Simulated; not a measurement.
# Al2Os: a hydrostatic pressure series, part 2 of 2

A pressure series on Al2Os (-3 to 3 GPa): equation of state, axes and gap.

DFT r2SCAN, scalar-relativistic, plane waves, PAW. Earlier steps stand in the parts before.

## (4) Relaxing at 3 GPa

input.yaml

```yaml
crystal:
  lattice:
    - [-1.5636186887, 1.5636186887, 4.1155131106]
    - [1.5636186887, -1.5636186887, 4.1155131106]
    - [1.5636186887, 1.5636186887, -4.1155131106]
  atoms:
    - { symbol: Al, position: [0.3387026366, 0.3387026366, 0.0] }
    - { symbol: Al, position: [0.6612973634, 0.6612973634, 0.0] }
    - { symbol: Os, position: [0.0, 0.0, 0.0] }
basis:
  ecutwfc: 500
kpoints:
  mp_grid: { grid: [16, 16, 16] }
hamiltonian:
  xc: r2scan
scf:
  occupations: { method: gaussian, width: 0.02 }
output:
  forces: true
  stress: true
  eigenvalues: true
relax:
  adjacent_minimum: "off"
  f_tol: 0.008
  max_steps: 50
  cell: { stress_tol: 0.08, p_target: 3.0 }
```

Standard output:

```text
Warning: RAYON_NUM_THREADS=1 ignored (pool sized by the plan → 1); use --threads N
basis.fft_grid_basis auto: the FFT boxes are laid along the combinations [[1, 0, 1], [0, 1, 1], [0, 0, 1]] of the cell's own vectors, 3.127, 3.127 and 4.672 Å long. The dense box has 24×24×36 points. Along the cell's own vectors, as sized, it would have 36×36×36, 2.25 times as many. Of the 16 symmetry operations that the crystal satisfies within crystal.symmetry.tolerance (time reversal apart; of a slab, those that keep its plane) the dense box along the cell's own vectors carries 16, and the one as laid loses 12 of those. basis.fft_grid_basis: typed keeps the cell's own vectors: state it where this run's energies or levels are differenced outside the engine with another run's, or held beside a run that keeps those vectors.
Engine: dft, aarch64-unknown-linux-gnu
Pseudopotentials: kind: paw
Pseudopotential: Al, paw, valence charge 3, recommended cutoff 500 eV (meta_gga), Al.paw
Pseudopotential: Os, paw, valence charge 16, recommended cutoff 500 eV (meta_gga), Os.paw
Functional definition: r2SCAN
  parameter k0 = 0.174
  parameter k1 = 0.065
  parameter a1 = 4.9479
  exchange = r2scan_x(k0 = k0, k1 = k1, a1 = a1)
  correlation = r2scan_c
Crystal: 3 atoms, lattice volume = 40.248 Å³
Basis set: ecut = 500 eV, 1031 PW (Γ), FFT grids on a1+a3, a2+a3, a3, exchange–correlation on 96×96×144 points (64 copies of the dense FFT grid, shifted against one another)
Bands: 15, of which v1, the nominal top of the filled ones, is band 11 counted from 1 (10 counted from 0)
Symmetry: 16 space group operations
Space group: I4/mmm (ITA 139), of the structure as read, at distance tolerance 3.4e-5 Å
k-points: 349 of 4096
Non-local potential: Al, projectors of the file, l = 0: 2, l = 1: 2, l = 2: 1
Non-local potential: Os, projectors of the file, l = 0: 3, l = 1: 2, l = 2: 2, l = 3: 1
PAW form: soft (Blöchl's): semilocal exchange-correlation on the pseudo side does not see the compensation charge
PAW frozen core: Al, regenerated for the run's functional (the file was generated under x = pbe(κ = 0.804, μ = 0.2195149727645171), c = pbe(β = 0.06672455060314922))
PAW frozen core: Os, regenerated for the run's functional (the file was generated under x = pbe(κ = 0.804, μ = 0.2195149727645171), c = pbe(β = 0.06672455060314922))
PAW one-centre angular grid: Al, 302 points (default); XC on 160 Gauss nodes
PAW one-centre angular grid: Os, 590 points (default); XC on 160 Gauss nodes
Initial density: superposition of atomic densities (neutral atoms: chi_scale 0, normalization atom), corrected by the library's trained network
Initial wavefunctions: pseudopotential atomic-orbital guess
Functional: x = r2scan, c = r2scan; τ floored in thin density (d = 2e-4 eV/Å³)
SCF iter   1: F=—  HF=-12480.294841 eV  |F-HF|=—  |Δ(HF+E_count)|=         —  Δρ=1.00e-2  dr2=5.13e-2  dr2_τ=6.89e-2  ethr=1.77e-3  ⟨swp⟩=6.0  Hψ=30630  notcnv=0
preconditioner: auto → none  [insulator: Δε(μ)=0.389 eV  Ē_g=8.426 eV  σ=0.020 eV  W_gap=1.00  n_scr=10 (ndim 8)  ℏωp=21.9 eV  f_vac=0.000  D(μ)=0.00/eV (n_scr^D=0)  ε∞_Penn≈7.8]
SCF iter   2: F=—  HF=-12480.340414 eV  |F-HF|=—  |Δ(HF+E_count)|=   4.56e-2  Δρ=8.91e-3  dr2=5.60e-2  dr2_τ=1.10e-2  ethr=2.33e-4  ⟨swp⟩=2.0  Hψ=11800  notcnv=0
SCF iter   3: F=—  HF=-12480.329203 eV  |F-HF|=—  |Δ(HF+E_count)|=   1.12e-2  Δρ=3.32e-3  dr2=1.53e-3  dr2_τ=2.07e-4  ethr=2.33e-4  ⟨swp⟩=2.0  Hψ=8244  notcnv=0
SCF iter   4: F=—  HF=-12480.329526 eV  |F-HF|=—  |Δ(HF+E_count)|=   3.23e-4  Δρ=2.65e-4  dr2=2.07e-5  dr2_τ=1.19e-5  ethr=6.94e-6  ⟨swp⟩=2.6  Hψ=9473  notcnv=0
SCF iter   5: F=—  HF=-12480.329511 eV  |F-HF|=—  |Δ(HF+E_count)|=   1.49e-5  Δρ=8.91e-5  dr2=1.96e-6  dr2_τ=2.77e-7  ethr=9.40e-8  ⟨swp⟩=2.5  Hψ=8203  notcnv=0
SCF iter   6: F=—  HF=-12480.329512 eV  |F-HF|=—  |Δ(HF+E_count)|=   8.41e-7  Δρ=2.32e-5  dr2=1.30e-7  dr2_τ=1.16e-8  ethr=8.89e-9  ⟨swp⟩=2.3  Hψ=7795  notcnv=0
SCF iter   7: F=-12480.329512 eV  HF=-12480.329512 eV  |F-HF|=8.48e-10  |Δ(HF+E_count)|=   6.14e-8  Δρ=2.15e-6  dr2=1.06e-9  dr2_τ=1.16e-10  ethr=4.55e-10  ⟨swp⟩=4.0  Hψ=16828  notcnv=0
the search or the solves at the SCF's close seem to have found levels that the self-consistency loop had missed (the run counts 1). By its estimate they hold under 1e-12 electrons; where the run keeps them, the occupations were computed again with them
SCF 1 converged in 7 iterations: F = -12480.329512 eV  dr2 = 1.06e-9
relax step   1: F+E_penalty+E_count = -12480.32951206 eV  Δ(F+E_penalty+E_count) = +0.000e0 eV  max|allowed force component| = 1.047e-1 eV/Å  Δτ_max = 0.0000 Å  P = +6.316 GPa  Ω = 40.248 Å³  (7 SCF iters, dr2 threshold 1.00e-7 eV, accepted)
Crystal: 3 atoms, lattice volume = 41.031 Å³
Basis set: ecut = 500 eV, 1055 PW (Γ), FFT grids on a1+a3, a2+a3, a3, exchange–correlation on 96×96×144 points (64 copies of the dense FFT grid, shifted against one another)
Initial density: handed on by an earlier stage of this run
Initial wavefunctions: those handed on with the density
iter 1 solved again at ethr=9.39e-7 eV; its pass at ethr=3.10e-3 eV (dr2=2.07e-4 eV) is discarded
SCF iter   1: F=—  HF=-12480.340646 eV  |F-HF|=—  |Δ(HF+E_count)|=         —  Δρ=8.01e-4  dr2=2.03e-4  dr2_τ=1.09e-2  ethr=9.39e-7  ⟨swp⟩=1.1  Hψ=33812  notcnv=0
preconditioner: auto → none  [insulator: Δε(μ)=0.521 eV  Ē_g=8.261 eV  σ=0.020 eV  W_gap=1.00  n_scr=10 (ndim 8)  ℏωp=21.7 eV  f_vac=0.000  D(μ)=0.00/eV (n_scr^D=0)  ε∞_Penn≈7.9]
SCF iter   2: F=—  HF=-12480.349249 eV  |F-HF|=—  |Δ(HF+E_count)|=   8.60e-3  Δρ=6.14e-4  dr2=1.45e-4  dr2_τ=7.48e-6  ethr=9.22e-7  ⟨swp⟩=2.0  Hψ=10470  notcnv=0
SCF iter   3: F=—  HF=-12480.349297 eV  |F-HF|=—  |Δ(HF+E_count)|=   4.73e-5  Δρ=6.10e-4  dr2=2.99e-4  dr2_τ=4.40e-5  ethr=6.61e-7  ⟨swp⟩=2.5  Hψ=8540  notcnv=0
SCF iter   4: F=—  HF=-12480.349234 eV  |F-HF|=—  |Δ(HF+E_count)|=   6.24e-5  Δρ=5.31e-5  dr2=1.41e-6  dr2_τ=1.49e-6  ethr=6.61e-7  ⟨swp⟩=2.1  Hψ=7365  notcnv=0
SCF iter   5: F=-12480.349234 eV  HF=-12480.349234 eV  |F-HF|=8.32e-8  |Δ(HF+E_count)|=   1.74e-8  Δρ=1.65e-5  dr2=1.38e-7  dr2_τ=1.45e-8  ethr=1.36e-9  ⟨swp⟩=5.1  Hψ=22783  notcnv=0
SCF 2 converged in 5 iterations: F = -12480.349234 eV  dr2 = 1.38e-7
relax step   2: F+E_penalty+E_count = -12480.34923429 eV  Δ(F+E_penalty+E_count) = -1.972e-2 eV  max|allowed force component| = 2.946e-2 eV/Å  Δτ_max = 0.0023 Å  P = +1.859 GPa  Ω = 41.031 Å³  energy of the carried Pulay correction = -2.406e-4 eV  (5 SCF iters, dr2 threshold 3.00e-7 eV, accepted)
Crystal: 3 atoms, lattice volume = 40.829 Å³
iter 1 solved again at ethr=1.00e-7 eV; its pass at ethr=3.10e-3 eV (dr2=2.21e-5 eV) is discarded
SCF iter   1: F=—  HF=-12480.345762 eV  |F-HF|=—  |Δ(HF+E_count)|=         —  Δρ=2.54e-4  dr2=2.19e-5  dr2_τ=7.02e-4  ethr=1.00e-7  ⟨swp⟩=2.0  Hψ=31793  notcnv=0
preconditioner: auto → none  [insulator: Δε(μ)=0.502 eV  Ē_g=8.304 eV  σ=0.020 eV  W_gap=1.00  n_scr=10 (ndim 8)  ℏωp=21.7 eV  f_vac=0.000  D(μ)=0.00/eV (n_scr^D=0)  ε∞_Penn≈7.9]
SCF iter   2: F=—  HF=-12480.346291 eV  |F-HF|=—  |Δ(HF+E_count)|=   5.29e-4  Δρ=1.33e-4  dr2=3.88e-6  dr2_τ=8.25e-7  ethr=9.95e-8  ⟨swp⟩=2.0  Hψ=9074  notcnv=0
SCF iter   3: F=—  HF=-12480.346291 eV  |F-HF|=—  |Δ(HF+E_count)|=   5.56e-8  Δρ=3.02e-5  dr2=3.77e-7  dr2_τ=2.62e-7  ethr=1.76e-8  ⟨swp⟩=2.4  Hψ=8689  notcnv=0
SCF iter   4: F=—  HF=-12480.346291 eV  |F-HF|=—  |Δ(HF+E_count)|=   6.30e-8  Δρ=2.55e-5  dr2=5.67e-7  dr2_τ=6.26e-8  ethr=1.36e-9  ⟨swp⟩=5.2  Hψ=22702  notcnv=0
SCF iter   5: F=-12480.346291 eV  HF=-12480.346291 eV  |F-HF|=1.15e-9  |Δ(HF+E_count)|=   1.18e-7  Δρ=3.41e-6  dr2=4.32e-9  dr2_τ=2.31e-10  ethr=1.36e-9  ⟨swp⟩=2.6  Hψ=17664  notcnv=0
SCF 3 converged in 5 iterations: F = -12480.346291 eV  dr2 = 4.32e-9
relax step   3: F+E_penalty+E_count = -12480.34629113 eV  Δ(F+E_penalty+E_count) = +2.943e-3 eV  max|allowed force component| = 4.463e-3 eV/Å  Δτ_max = 0.0004 Å  P = +2.968 GPa  Ω = 40.829 Å³  energy of the carried Pulay correction = -1.789e-4 eV  (5 SCF iters, dr2 threshold 3.00e-7 eV, accepted)
Initial wavefunctions: pseudopotential atomic-orbital guess (no wavefunctions were taken with the density)
iter 1 solved again at ethr=3.13e-8 eV; its pass at ethr=3.10e-3 eV (dr2=6.89e-6 eV) is discarded
SCF iter   1: F=—  HF=-12480.346418 eV  |F-HF|=—  |Δ(HF+E_count)|=         —  Δρ=2.06e-4  dr2=3.55e-7  dr2_τ=6.55e-7  ethr=3.13e-8  ⟨swp⟩=3.1  Hψ=44547  notcnv=0
preconditioner: auto → none  [insulator: Δε(μ)=0.503 eV  Ē_g=8.303 eV  σ=0.020 eV  W_gap=1.00  n_scr=10 (ndim 8)  ℏωp=21.7 eV  f_vac=0.000  D(μ)=0.00/eV (n_scr^D=0)  ε∞_Penn≈7.9]
SCF iter   2: F=—  HF=-12480.346458 eV  |F-HF|=—  |Δ(HF+E_count)|=   4.08e-5  Δρ=1.03e-4  dr2=8.67e-8  dr2_τ=8.66e-7  ethr=1.61e-9  ⟨swp⟩=2.0  Hψ=7571  notcnv=0
SCF iter   3: F=—  HF=-12480.346473 eV  |F-HF|=—  |Δ(HF+E_count)|=   1.46e-5  Δρ=6.83e-6  dr2=3.08e-8  dr2_τ=4.07e-9  ethr=3.94e-10  ⟨swp⟩=2.0  Hψ=7678  notcnv=0
SCF iter   4: F=—  HF=-12480.346473 eV  |F-HF|=—  |Δ(HF+E_count)|=   1.18e-8  Δρ=2.50e-6  dr2=2.14e-9  dr2_τ=6.38e-10  ethr=1.40e-10  ⟨swp⟩=2.0  Hψ=6991  notcnv=0
SCF iter   5: F=-12480.346473 eV  HF=-12480.346473 eV  |F-HF|=4.00e-10  |Δ(HF+E_count)|=   2.39e-9  Δρ=8.63e-7  dr2=6.86e-11  dr2_τ=3.95e-11  ethr=1.00e-12  ⟨swp⟩=3.1  Hψ=20604  notcnv=0
SCF 4 converged in 5 iterations: F = -12480.346473 eV  dr2 = 6.86e-11
relax step   4: F+E_penalty+E_count = -12480.34647313 eV  Δ(F+E_penalty+E_count) = -1.820e-4 eV  max|allowed force component| = 4.450e-3 eV/Å  Δτ_max = 0.0000 Å  P = +2.970 GPa  Ω = 40.829 Å³  stress off target by 3.20e-2 GPa  SCF on the basis re-selected at this cell (its energy is not comparable with the rows above)  (5 SCF iters)
basis re-selected at this cell: Δ(F+E_penalty+E_count) = -1.820e-4 eV, ΔP = +0.001 GPa vs the last step (what re-selecting the basis moved, of the pressure what is left beyond the Pulay correction that the steps carried, after the strain that the cell walked since its last selection, with what the two solves' SCF thresholds leave and, on support functions, any second-order correction that the steps lacked; it is no measure of the basis error at this ecutwfc). This SCF's stress stands 3.20e-2 GPa from its target on what of the cell is left free (relax.cell.stress_tol is 8.00e-2 GPa) and its largest allowed force component is 4.45e-3 eV/Å (relax.f_tol is 8.00e-3 eV/Å): within both
SCF converged after 5 iterations
Free energy (F): -12480.346473 eV
Harris-Foulkes:  -12480.346473 eV  (|F-HF|=4.00e-10)
Internal energy: -12480.346473 eV  (E = F + TS)
E sigma→0 (E₀):  -12480.346473 eV
Fermi energy:    15.279809 eV
--- Per-component energies (eV) ---
  E_band       = -184.299265
  E_kinetic    = 617.498749
  E_local      = -1589.674921  (includes V_loc(G=0)·N_el)
  E_nonlocal   = 17.804800
  E_hartree    = 677.627726
  E_xc         = -330.016202
  E_vxc        = -381.895548  (∫ρ·V_xc dr)
  E_paw        = -9986.203569  (= ΣΔE_a)
  E_vpaw       = -224.659203  (= ΣTr[D̂ρ^β])
  E_aug_tail   = -0.000150  (compensation charges beyond the density's cutoff)
  E_vtau       = 21.371368  (kinetic-family band-sum trace: ∫τ·v_τ [+ j·A + Jᵃ·Aᵃ] dr)
  E_ewald      = -1886.877676
  E_core_change = -0.505229  (= ΣΔE_core)
  E_smearing   = -0.000000  (= −TS)
  E_closure    = 0.000000  (closes the sum)
  Σ components = -12480.346473   (vs F -12480.346473, Δ=0.00e0)
--- Forces (eV/Å), atoms counted from 1 ---
  atom   1  Al     0.00000000     0.00000000    -0.00445035
  atom   2  Al     0.00000000     0.00000000     0.00445035
  atom   3  Os    -0.00000000     0.00000000     0.00000000
  max |Σ_I F_I| component: 1.04e-17 eV/Å
--- Stress (GPa, compression-positive) ---
        2.968020       0.000000       0.000000
        0.000000       2.968020      -0.000000
       -0.000000      -0.000000       2.973529
  P = ⅓ Tr σ = 2.9699 GPa (29.699 kbar)
--- Band table (eV; the first three rows and the last of 349) ---
  k-point 0: bands = ["-72.7170", "-31.5828", "-31.5828", "-31.4536", "2.8205", "8.9212", "10.8580", "12.8693", "12.8693", "13.1150", "14.2343", "18.4810", "19.6031", "21.1164", "21.1164"]
  k-point 1: bands = ["-72.7166", "-31.5880", "-31.5876", "-31.4525", "2.9640", "9.0467", "10.9219", "12.2964", "12.6444", "13.7638", "14.0020", "18.4444", "19.4628", "20.8211", "21.0416"]
  k-point 2: bands = ["-72.7156", "-31.6026", "-31.6014", "-31.4495", "3.3880", "9.4065", "11.1150", "11.7467", "12.0776", "13.3592", "14.4875", "18.3501", "19.1863", "20.3370", "20.3447"]
  k-point 348: bands = ["-72.7170", "-31.5829", "-31.5829", "-31.4566", "5.1352", "5.4343", "10.6240", "12.1774", "13.5248", "13.5248", "14.2790", "18.0353", "18.0353", "21.9018", "22.3689"]
--- Relaxed structure (3 steps of the walk, 3 accepted, 1 SCFs on fresh bases) ---
  F+E_penalty+E_count = -12480.34647313 eV   max|allowed force component| = 4.450e-3 eV/Å   (the final SCF, on the basis selected at the relaxed cell)
  cell:  # Å, volume = 40.8285 Å³
    - [-1.5710305821656203, 1.5710305821656203, 4.135561760872424]
    - [1.5710305821656203, -1.5710305821656203, 4.135561760872424]
    - [1.5710305821656203, 1.5710305821656203, -4.135561760872424]
  atoms:
    - { symbol: Al, position: [0.3384665231806378, 0.3384665231806378, 1.2176469002473696e-33] }
    - { symbol: Al, position: [0.6615334768193623, 0.6615334768193623, 1.2914352803403723e-33] }
    - { symbol: Os, position: [3.293034620923105e-20, 3.2930346209228734e-20, -2.3871662373966477e-33] }
```

It took 1.8 min on 1 thread of an Arm CPU, shared host; peak memory 0.65 GiB.

Step by step:

| step | E - E(step 1) (eV/cell) | largest force component (eV/Å) | pressure (GPa) | volume (Å³) |
| --- | --- | --- | --- | --- |
| 1 | 0.0000 | 0.1047 | 6.32 | 40.25 |
| 2 | -0.0197 | 0.0295 | 1.86 | 41.03 |
| 3 | -0.0168 | 0.0045 | 2.97 | 40.83 |
| 4 | -0.0170 | 0.0045 | 2.97 | 40.83 |

Step 1 is the start. Step 4 repeats the geometry before it on a plane-wave basis chosen anew for that cell, so its energy need not be comparable with the rows above.

Lengths and angles in the start's conventional setting:

«Before» is this run's own start.

|  | before | after | change |
| --- | --- | --- | --- |
| a (Å) | 3.127 | 3.142 | +0.5 % |
| b (Å) | 3.127 | 3.142 | +0.5 % |
| c (Å) | 8.231 | 8.271 | +0.5 % |
| volume (Å³/atom) | 13.42 | 13.61 | +1.4 % |
| shortest distance (Å) | 2.579 | 2.593 | +0.5 % |
| space group (0.01 Å) | I4/mmm | I4/mmm | same |

The run keeps the 16 symmetry operations of the start, so it could not have lowered the symmetry.

## (5) Band edges over the zone at 3 GPa

input.yaml

```yaml
crystal:
  lattice:
    - [-1.5710305822, 1.5710305822, 4.1355617609]
    - [1.5710305822, -1.5710305822, 4.1355617609]
    - [1.5710305822, 1.5710305822, -4.1355617609]
  atoms:
    - { symbol: Al, position: [0.3384665232, 0.3384665232, 0.0] }
    - { symbol: Al, position: [0.6615334768, 0.6615334768, 0.0] }
    - { symbol: Os, position: [0.0, 0.0, 0.0] }
basis:
  ecutwfc: 500
kpoints:
  mp_grid: { grid: [16, 16, 16] }
  band_path: { path: [VBM, CBM], npoints: 2 }
hamiltonian:
  xc: r2scan
scf:
  occupations: { method: gaussian, width: 0.02 }
output:
  forces: true
  stress: true
  eigenvalues: true
checkpoint:
  read: start.run
  write: ck
  compress: false
  write_wavefunctions: false
  write_every: 100000
```

Standard output, shortened:

```text
[...]
SCF converged after 2 iterations
Free energy (F): -12480.346473 eV
[...]
E sigma→0 (E₀):  -12480.346473 eV
Fermi energy:    15.279808 eV
[...]
--- Forces (eV/Å), atoms counted from 1 ---
  atom   1  Al     0.00000000    -0.00000000    -0.00444727
  atom   2  Al     0.00000000    -0.00000000     0.00444727
  atom   3  Os    -0.00000000     0.00000000     0.00000000
[...]
--- Stress (GPa, compression-positive) ---
        2.968005       0.000000       0.000000
        0.000000       2.968005       0.000000
        0.000000       0.000000       2.973569
  P = ⅓ Tr σ = 2.9699 GPa (29.699 kbar)
--- Band table (eV; the first three rows and the last of 349) ---
  k-point 0: bands = ["-72.7170", "-31.5828", "-31.5828", "-31.4536", "2.8205", "8.9212", "10.8580", "12.8692", "12.8692", "13.1150", "14.2343", "18.4810", "19.6031", "21.1164", "21.1164"]
[...]
```

Wall time 30 s (1 thread of an Arm CPU, shared host); peak memory 0.57 GiB.

bands.tsv puts the valence top at k = (0.000, 0.000, 0.224) and the conduction bottom at (0.190, -0.190, -0.500) (fractions of the reciprocal vectors), 0.464 eV apart.

## (6) Volume, cell and gap against pressure

```
P (GPa)  V (Å³/atom)   V/V0  a (Å)  b (Å)  c (Å)  ΔH (eV/atom)  gap (eV)
     -3        14.01  1.015  4.740  4.740  4.740        -0.260    0.45 i
      0        13.80  1.000  4.716  4.716  4.716         0.000    0.46 i
      3        13.61  0.986  4.695  4.695  4.695         0.257    0.46 i
```

ΔH is E + PV over the energy at zero pressure; a, b and c are the vectors of the computed cell. Gaps are Kohn-Sham gaps over the whole zone (d direct, i indirect).

## (7) Results

What follows sums up all 2 parts.

| quantity | value |
| --- | --- |
| volume at 3 GPa | 13.61 Å³/atom, V/V0 = 0.986 |
| gap at 0 and 3 GPa | 0.46 eV; 0.46 eV |

What this shows: At 3 GPa the crystal has lost 1.4 % of its volume. The gap goes from 0.46 eV at zero pressure to 0.46 eV at 3 GPa. Other structures may take over in this range; these runs cannot find them. Spin-orbit coupling is left out, which matters for the bands of Os.
